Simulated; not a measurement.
# N₂ on a Rh(100) slab cut from the Fm-3m phase: a line through an energy map

Computed with an electronic-structure code (DFT PBE, scalar-relativistic, plane waves, PAW, unless a step's input says otherwise).

**1. The structure to begin with**

Symmetry: Pmm2, No. 25, orthorhombic system. Conventional cell: a = 5.416 Å, b = 5.416 Å, c = 21.674 Å, α = 90.00°, β = 90.00°, γ = 90.00°. Rh (site symmetry 1) is surrounded by 8 Rh at 2.65 to 2.71 Å. Rh (site symmetry mm2) has 12 Rh at 2.65 to 2.71 Å as nearest neighbours. Rh (site symmetry 1) has 1 N at 2.38 Å and 8 Rh at 2.65 to 2.71 Å as nearest neighbours. N (site symmetry m) has 1 N at 1.00 Å as nearest neighbours.

Coordinates:

```cif
data_structure
_symmetry_space_group_name_H-M 'Pmm2'
_symmetry_Int_Tables_number 25
_cell_length_a 5.4163
_cell_length_b 5.4163
_cell_length_c 21.6737
_cell_angle_alpha 90.000
_cell_angle_beta 90.000
_cell_angle_gamma 90.000
_cell_volume 635.84
loop_
_atom_site_label
_atom_site_type_symbol
_atom_site_symmetry_multiplicity
_atom_site_Wyckoff_symbol
_atom_site_fract_x
_atom_site_fract_y
_atom_site_fract_z
_atom_site_occupancy
Rh1 Rh 4 i 0.25000 0.25000 0.18456 1
Rh2 Rh 1 a 0.00000 0.00000 0.26938 1
Rh3 Rh 1 b 0.00000 0.50000 0.26938 1
Rh4 Rh 1 c 0.50000 0.00000 0.26938 1
Rh5 Rh 1 d 0.50000 0.50000 0.26938 1
Rh6 Rh 4 i 0.25000 0.25000 0.35406 1
N1 N 2 e 0.90769 0.00000 0.43526 1
```

This is the start of the line's first point, built on a substrate relaxed beforehand with the same method.

**2. Plan of the line**

Atoms count from 1 in the order of the input.

N2 lies flat over one site of a rigid substrate while its bond length and height are varied.

The axes are (1) distance N13-N14: 8 values from 1.000 to 3.000 Å; (2) height of the N2 axis above the plane of Rh9: 8 values from 0.80 to 3.60 Å.

Nothing else is relaxed. Points are written as (first, second).

**3. Point (1.000 Å, 1.76 Å)**

A dipole layer in the vacuum cancels the field that periodic copies would set up if the slab's two faces differ.

Input file input.yaml:

```yaml
crystal:
  lattice:
    - [5.4163401137, 0.0, 0.0]
    - [0.0, 5.4163401137, 0.0]
    - [0.0, 0.0, 21.6737366391]
  atoms:
    - { symbol: Rh, position: [0.25, 0.25, 0.1845551631] }
    - { symbol: Rh, position: [0.25, 0.75, 0.1845551631] }
    - { symbol: Rh, position: [0.75, 0.25, 0.1845551631] }
    - { symbol: Rh, position: [0.75, 0.75, 0.1845551631] }
    - { symbol: Rh, position: [0.0, 0.0, 0.269376194] }
    - { symbol: Rh, position: [0.0, 0.5, 0.269376194] }
    - { symbol: Rh, position: [0.5, 0.0, 0.269376194] }
    - { symbol: Rh, position: [0.5, 0.5, 0.269376194] }
    - { symbol: Rh, position: [0.25, 0.25, 0.3540569292] }
    - { symbol: Rh, position: [0.25, 0.75, 0.3540569292] }
    - { symbol: Rh, position: [0.75, 0.25, 0.3540569292] }
    - { symbol: Rh, position: [0.75, 0.75, 0.3540569292] }
    - { symbol: "N", position: [-0.0923132576, 0.0, 0.435261201] }
    - { symbol: "N", position: [0.0923132576, 0.0, 0.435261201] }
basis:
  ecutwfc: 420
kpoints:
  mp_grid: { grid: [5, 5, 1] }
hamiltonian:
  xc: pbe
scf:
  occupations: { method: gaussian, width: 0.1 }
output:
  forces: true
  eigenvalues: true
efield:
  axis: 3
  dipole_correction: true
  ramp_width: 0.04
```

Started as:

```console
$ dft run input.yaml --threads 4 --pin off --max-ram 12288MiB --backend cpu --events-out ev --progress --plain --runs-dir out
```

**Question.** How long does this run take on 4 threads of Arm Neoverse V1, shared host, and how much memory does it need?

About 24 s, with a peak of 1.8 GiB.
